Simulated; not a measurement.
# C₆H₂₀Al₂N₂: single points with varied inputs, part 2 of 2

Gaussian basis; the settings change from run to run.

## 8. RPBE/def2-TZVP

Set apart from the defaults: coordinates scaled by 0.92, finite nuclei, a point charge of 0.50 e beside it, D4 dispersion.

The input, in.yaml:

```yaml
crystal:
  periodic: [false, false, false]
  atoms:
    - {symbol: C, position_ang: [-0.412615, -2.217358, -1.320078]}
    - {symbol: Al, position_ang: [-0.237536, -1.327971, 0.241343]}
    - {symbol: N, position_ang: [-1.257838, 0.165020, 0.331754]}
    - {symbol: C, position_ang: [-2.183929, 0.143806, 1.311673]}
    - {symbol: C, position_ang: [-1.844022, 0.498337, -0.835419]}
    - {symbol: Al, position_ang: [0.213560, 1.145593, 0.721232]}
    - {symbol: C, position_ang: [0.455475, 2.542603, -0.396597]}
    - {symbol: N, position_ang: [1.241910, -0.286373, 0.308710]}
    - {symbol: C, position_ang: [2.119440, -0.633303, 1.271981]}
    - {symbol: C, position_ang: [1.886691, -0.175292, -0.869815]}
    - {symbol: H, position_ang: [0.273761, -2.951659, -1.392171]}
    - {symbol: H, position_ang: [-1.313681, -2.664864, -1.377659]}
    - {symbol: H, position_ang: [-0.316216, -1.642310, -2.140528]}
    - {symbol: H, position_ang: [-0.353193, -2.032032, 1.525902]}
    - {symbol: H, position_ang: [-1.758612, -0.103173, 2.185380]}
    - {symbol: H, position_ang: [-2.908506, -0.528586, 1.110712]}
    - {symbol: H, position_ang: [-2.621309, 1.046735, 1.416218]}
    - {symbol: H, position_ang: [-2.558881, -0.167080, -1.085900]}
    - {symbol: H, position_ang: [-2.271285, 1.409882, -0.779995]}
    - {symbol: H, position_ang: [-1.171903, 0.520317, -1.580667]}
    - {symbol: H, position_ang: [0.260064, 1.330376, 2.178238]}
    - {symbol: H, position_ang: [0.403949, 2.308207, -1.374101]}
    - {symbol: H, position_ang: [-0.233232, 3.258728, -0.228227]}
    - {symbol: H, position_ang: [1.354192, 2.971855, -0.243118]}
    - {symbol: H, position_ang: [2.846699, 0.059361, 1.365903]}
    - {symbol: H, position_ang: [2.559487, -1.515920, 1.060182]}
    - {symbol: H, position_ang: [1.650258, -0.718920, 2.153908]}
    - {symbol: H, position_ang: [2.606698, 0.529066, -0.824939]}
    - {symbol: H, position_ang: [1.251502, 0.082840, -1.602976]}
    - {symbol: H, position_ang: [2.319073, -1.047874, -1.130938]}
basis:
  gaussian: {orbitals: def2-TZVP, nuclear_model: gaussian, point_charges: [{charge: 0.50, position_ang: [6.210, -0.942, 0.719]}]}
hamiltonian: {xc: {name: RPBE}, dispersion: d4}
```

Command:

```bash
dft run in.yaml --threads 4 --pin off --events-out ev --progress --plain --max-ram 66560MiB --backend cuda --devices 0, --max-vram 37GiB
```

Output:

```text
Functional definition: RPBE
  name "RPBE"
  cite "Hammer, Hansen & Nørskov, Phys. Rev. B 59, 7413 (1999) doi:10.1103/PhysRevB.59.7413"
  cite "Perdew, Burke & Ernzerhof, Phys. Rev. Lett. 77, 3865 (1996) doi:10.1103/PhysRevLett.77.3865"
  parameter kappa = 0.804
  parameter beta = 0.06672455060314922
  exchange = rpbe_x(kappa = kappa, mu = beta*pi^2/3)
  correlation = pbe_c(beta = beta)
2788 factors; their error is unknown
mean field evaluation 1: about -22674.4882 eV, gradient 1.5e2 eV
mean field evaluation 2: about -22562.9994 eV, gradient 2.5e2 eV
mean field evaluation 4: about -22720.0149 eV, gradient 2.5e1 eV
mean field evaluation 8: about -22721.2519 eV, gradient 5.6e-1 eV
mean field evaluation 16: about -22721.1784 eV, gradient 7.3e-4 eV
mean field -22721.17838491 eV, -834.9879046777 hartree, gradient 3.8e-5 eV, S^2 0.000000; 0 other end points of the search recorded, 0 dependent functions left out
reference -22721.17845063 eV, -834.9879070926 hartree; 48, 48 occupied and 394, 394 virtual orbitals, 2788 factors
Total energy: -22724.61024540 eV, -835.1140232246 hartree
```

Wall time 8 s (1 × H100 (card shared with other runs) with 4 threads of AMD EPYC 7R13, shared host).

## 9. RPBE/x2c-TZVPPall

Set apart from the defaults: atoms shaken by 0.08 Å, a point charge of 1.00 e beside it, D3(BJ) dispersion, high accuracy, the search for lower states set to light.

The input, in.yaml:

```yaml
crystal:
  periodic: [false, false, false]
  atoms:
    - {symbol: C, position_ang: [-0.452698, -2.444773, -1.406918]}
    - {symbol: Al, position_ang: [-0.362392, -1.489084, 0.265926]}
    - {symbol: N, position_ang: [-1.419486, 0.253587, 0.387624]}
    - {symbol: C, position_ang: [-2.451729, 0.289238, 1.564352]}
    - {symbol: C, position_ang: [-1.899055, 0.568031, -0.929991]}
    - {symbol: Al, position_ang: [0.231826, 1.275049, 0.842718]}
    - {symbol: C, position_ang: [0.392779, 2.676714, -0.439633]}
    - {symbol: N, position_ang: [1.410168, -0.267635, 0.454448]}
    - {symbol: C, position_ang: [2.307080, -0.681845, 1.405693]}
    - {symbol: C, position_ang: [2.078868, -0.064509, -0.869299]}
    - {symbol: H, position_ang: [0.245929, -3.059114, -1.584563]}
    - {symbol: H, position_ang: [-1.326530, -2.865263, -1.452180]}
    - {symbol: H, position_ang: [-0.353886, -1.858048, -2.377495]}
    - {symbol: H, position_ang: [-0.428267, -2.191471, 1.668613]}
    - {symbol: H, position_ang: [-1.860067, -0.182158, 2.476446]}
    - {symbol: H, position_ang: [-3.225474, -0.676218, 1.219970]}
    - {symbol: H, position_ang: [-2.714505, 1.176910, 1.560144]}
    - {symbol: H, position_ang: [-2.741586, -0.127138, -1.132697]}
    - {symbol: H, position_ang: [-2.512753, 1.484522, -0.737993]}
    - {symbol: H, position_ang: [-1.326633, 0.673023, -1.731470]}
    - {symbol: H, position_ang: [0.232163, 1.379895, 2.196709]}
    - {symbol: H, position_ang: [0.538007, 2.531939, -1.512872]}
    - {symbol: H, position_ang: [-0.362918, 3.579889, -0.213875]}
    - {symbol: H, position_ang: [1.443014, 3.350576, -0.199066]}
    - {symbol: H, position_ang: [3.105596, -0.030605, 1.513495]}
    - {symbol: H, position_ang: [2.847369, -1.612611, 1.099045]}
    - {symbol: H, position_ang: [1.844138, -0.796093, 2.240076]}
    - {symbol: H, position_ang: [2.934538, 0.616395, -0.946275]}
    - {symbol: H, position_ang: [1.444619, 0.041019, -1.704849]}
    - {symbol: H, position_ang: [2.629402, -1.111212, -1.186229]}
basis:
  gaussian: {orbitals: x2c-TZVPPall, point_charges: [{charge: 1.00, position_ang: [6.620, -0.309, -0.474]}]}
hamiltonian: {xc: {name: RPBE}, dispersion: d3bj}
accuracy: high
scf: {lower_state_search: light}
```

Launched as before.

Output:

```text
Functional definition: RPBE
  name "RPBE"
  cite "Hammer, Hansen & Nørskov, Phys. Rev. B 59, 7413 (1999) doi:10.1103/PhysRevB.59.7413"
  cite "Perdew, Burke & Ernzerhof, Phys. Rev. Lett. 77, 3865 (1996) doi:10.1103/PhysRevLett.77.3865"
  parameter kappa = 0.804
  parameter beta = 0.06672455060314922
  exchange = rpbe_x(kappa = kappa, mu = beta*pi^2/3)
  correlation = pbe_c(beta = beta)
11279 factors; integrals over basis functions are off by at most 2.3e-7 eV
mean field evaluation 1: about -22709.4215 eV, gradient 1.4e2 eV
mean field evaluation 2: about -22592.1987 eV, gradient 2.4e2 eV
mean field evaluation 4: about -22749.7810 eV, gradient 2.6e1 eV
mean field evaluation 8: about -22751.1798 eV, gradient 1.0e0 eV
mean field evaluation 16: about -22751.1824 eV, gradient 1.4e-3 eV
mean field -22751.18244194 eV, -836.0905334361 hartree, gradient 5.0e-8 eV, S^2 0.000000; 0 other end points of the search recorded, 0 dependent functions left out
reference -22751.18244838 eV, -836.0905336725 hartree; 48, 48 occupied and 564, 564 virtual orbitals, 11279 factors
Total energy: -22755.34150151 eV, -836.2433760560 hartree
Relativity: scalar
```

It took 32 s on 1 × H100 (card shared with other runs) with 4 threads of AMD EPYC 7R13, shared host; peak host memory 3 GiB.

## 10. LC-wPBE/def2-SVP

This run has unrestricted orbitals, atoms shaken by 0.08 Å.

The input, in.yaml:

```yaml
crystal:
  periodic: [false, false, false]
  atoms:
    - {symbol: C, position_ang: [-0.470346, -2.395309, -1.396217]}
    - {symbol: Al, position_ang: [-0.377686, -1.394587, 0.172965]}
    - {symbol: N, position_ang: [-1.186512, 0.160659, 0.381317]}
    - {symbol: C, position_ang: [-2.344938, 0.033096, 1.479368]}
    - {symbol: C, position_ang: [-2.125785, 0.622408, -0.892959]}
    - {symbol: Al, position_ang: [0.116855, 1.289344, 0.891171]}
    - {symbol: C, position_ang: [0.559225, 2.714721, -0.467737]}
    - {symbol: N, position_ang: [1.200196, -0.325098, 0.304941]}
    - {symbol: C, position_ang: [2.396780, -0.662694, 1.440452]}
    - {symbol: C, position_ang: [1.964025, -0.153515, -0.968216]}
    - {symbol: H, position_ang: [0.228178, -3.229447, -1.510544]}
    - {symbol: H, position_ang: [-1.500481, -2.875363, -1.531757]}
    - {symbol: H, position_ang: [-0.451122, -1.714391, -2.273446]}
    - {symbol: H, position_ang: [-0.394003, -2.286756, 1.649400]}
    - {symbol: H, position_ang: [-1.921414, -0.168080, 2.409737]}
    - {symbol: H, position_ang: [-3.199876, -0.587661, 1.319878]}
    - {symbol: H, position_ang: [-2.798985, 1.251334, 1.574411]}
    - {symbol: H, position_ang: [-2.703385, -0.221252, -1.199568]}
    - {symbol: H, position_ang: [-2.532659, 1.560530, -0.944022]}
    - {symbol: H, position_ang: [-1.481788, 0.607982, -1.755549]}
    - {symbol: H, position_ang: [0.300298, 1.481162, 2.471517]}
    - {symbol: H, position_ang: [0.498110, 2.574643, -1.549641]}
    - {symbol: H, position_ang: [-0.444070, 3.483580, -0.254586]}
    - {symbol: H, position_ang: [1.458975, 3.109043, -0.134179]}
    - {symbol: H, position_ang: [3.176438, 0.094396, 1.483965]}
    - {symbol: H, position_ang: [2.802365, -1.759901, 1.136796]}
    - {symbol: H, position_ang: [1.882449, -0.784100, 2.255204]}
    - {symbol: H, position_ang: [2.807648, 0.644886, -0.890015]}
    - {symbol: H, position_ang: [1.372366, -0.025797, -1.687892]}
    - {symbol: H, position_ang: [2.441420, -1.082938, -1.183644]}
basis:
  gaussian: {orbitals: def2-SVP}
magnetization: {spin_polarized: true, initial_magnetization: 0}
hamiltonian: {xc: {name: LC-wPBE}}
output: {forces: true}
```

Command:

```bash
dft run in.yaml --threads 4 --pin off --events-out ev --progress --plain --max-ram 66560MiB --backend cpu
```

Output (excerpt; [...] marks lines left out):

```text
Functional definition: LC-wPBE
  name "LC-wPBE"
  cite "Vydrov & Scuseria, J. Chem. Phys. 125, 234109 (2006) doi:10.1063/1.2409292"
  cite "Heyd & Scuseria, J. Chem. Phys. 120, 7274 (2004) doi:10.1063/1.1668634"
  cite "Ernzerhof & Perdew, J. Chem. Phys. 109, 3313 (1998) doi:10.1063/1.476928"
  cite "Perdew, Burke & Ernzerhof, Phys. Rev. Lett. 77, 3865 (1996) doi:10.1103/PhysRevLett.77.3865"
  parent pbe
[...]
2838 factors; their error is unknown
956 factors; integrals over basis functions are off by at most 2.3e-5 eV
[...]
mean field -22699.27560826 eV, -834.1829924821 hartree, gradient 1.6e-5 eV, S^2 0.000000; 0 other end points of the search recorded, 0 dependent functions left out
[...]
reference -22699.27560827 eV, -834.1829924824 hartree; 48, 48 occupied and 200, 200 virtual orbitals, 2838 factors
Total energy: -22699.27560827 eV, -834.1829924824 hartree
[...]
Atom 20 at     0.300298     1.481162     2.471517 Å, force    -0.208831     0.174129    -0.154513 eV/Å
Atom 21 at     0.498110     2.574643    -1.549641 Å, force     0.302825    -0.349133    -0.083421 eV/Å
Atom 22 at    -0.444070     3.483580    -0.254586 Å, force     3.173141    -1.551444    -0.459158 eV/Å
Atom 23 at     1.458975     3.109043    -0.134179 Å, force     2.044945     1.606327     0.502529 eV/Å
Atom 24 at     3.176438     0.094396     1.483965 Å, force     0.075321     0.258372    -0.184103 eV/Å
Atom 25 at     2.802365    -1.759901     1.136796 Å, force    -0.551789     2.707926     0.664273 eV/Å
Atom 26 at     1.882449    -0.784100     2.255204 Å, force    -2.965595    -0.542012     5.628351 eV/Å
Atom 27 at     2.807648     0.644886    -0.890015 Å, force    -1.582503    -1.042527    -0.264456 eV/Å
Atom 28 at     1.372366    -0.025797    -1.687892 Å, force    -5.358603     1.896906    -6.659937 eV/Å
Atom 29 at     2.441420    -1.082938    -1.183644 Å, force     0.868056    -1.103076    -0.231730 eV/Å
Dipole moment:    -0.357059     0.204573    -0.370436 e Å
```

Wall time 11 s (4 threads of AMD EPYC 7R13, shared host).

Largest force 10.900 eV/Å, dipole 2.66 D, ⟨S²⟩ 0.000.

## 11. All runs side by side

```tsv
level	charge	multiplicity	geometry	functions	energy (eV)	time
SVWN5/aug-cc-pVTZ	-1	2	scaled	928	-22578.972	41 s
B2GP-PLYP/ANO-RCC-VTZP	1	2	relaxed	588	-22730.066	4 min
CAM-B3LYP/def2-TZVPD	0	1	relaxed	562	-22725.567	18 s
SPW92/cc-pVTZ	-1	2	relaxed	588	-22584.127	31 s
B3LYP5/6-31++G**	0	1	relaxed	318	-22717.637	7 s
HSE06/aug-cc-pVDZ	0	1	relaxed	418	-22708.375	8.5 s
RPBE/def2-TZVP	0	1	scaled, point charge	442	-22724.610	8 s
RPBE/x2c-TZVPPall	0	1	shaken, point charge	612	-22755.342	32 s
LC-wPBE/def2-SVP	0	1	shaken	248	-22699.276	11 s
```

## 12. Summary of results

What follows sums up all 2 parts.

| quantity | value |
| --- | --- |
| runs | 9 |
| quickest | B3LYP5/6-31++G**, 7 s |
| slowest | B2GP-PLYP/ANO-RCC-VTZP, 4 min |
| spread of total energies, same state and geometry | 17.2 eV |
| dipole, same state and geometry | 1.48 to 1.51 D |

What this shows: Run time spans a factor of 34, from B3LYP5/6-31++G** to B2GP-PLYP/ANO-RCC-VTZP. The jobs differ in tasks and options as well as level. Total energies at one charge and spin differ by 17 eV between levels, so only differences within one level mean anything. At the PBE0-D4/def2-TZVP geometry and in the same state, runs without warnings or point charges leave forces up to 0.28 eV/Å (HSE06/aug-cc-pVDZ), against 10.9 eV/Å where the atoms were moved.
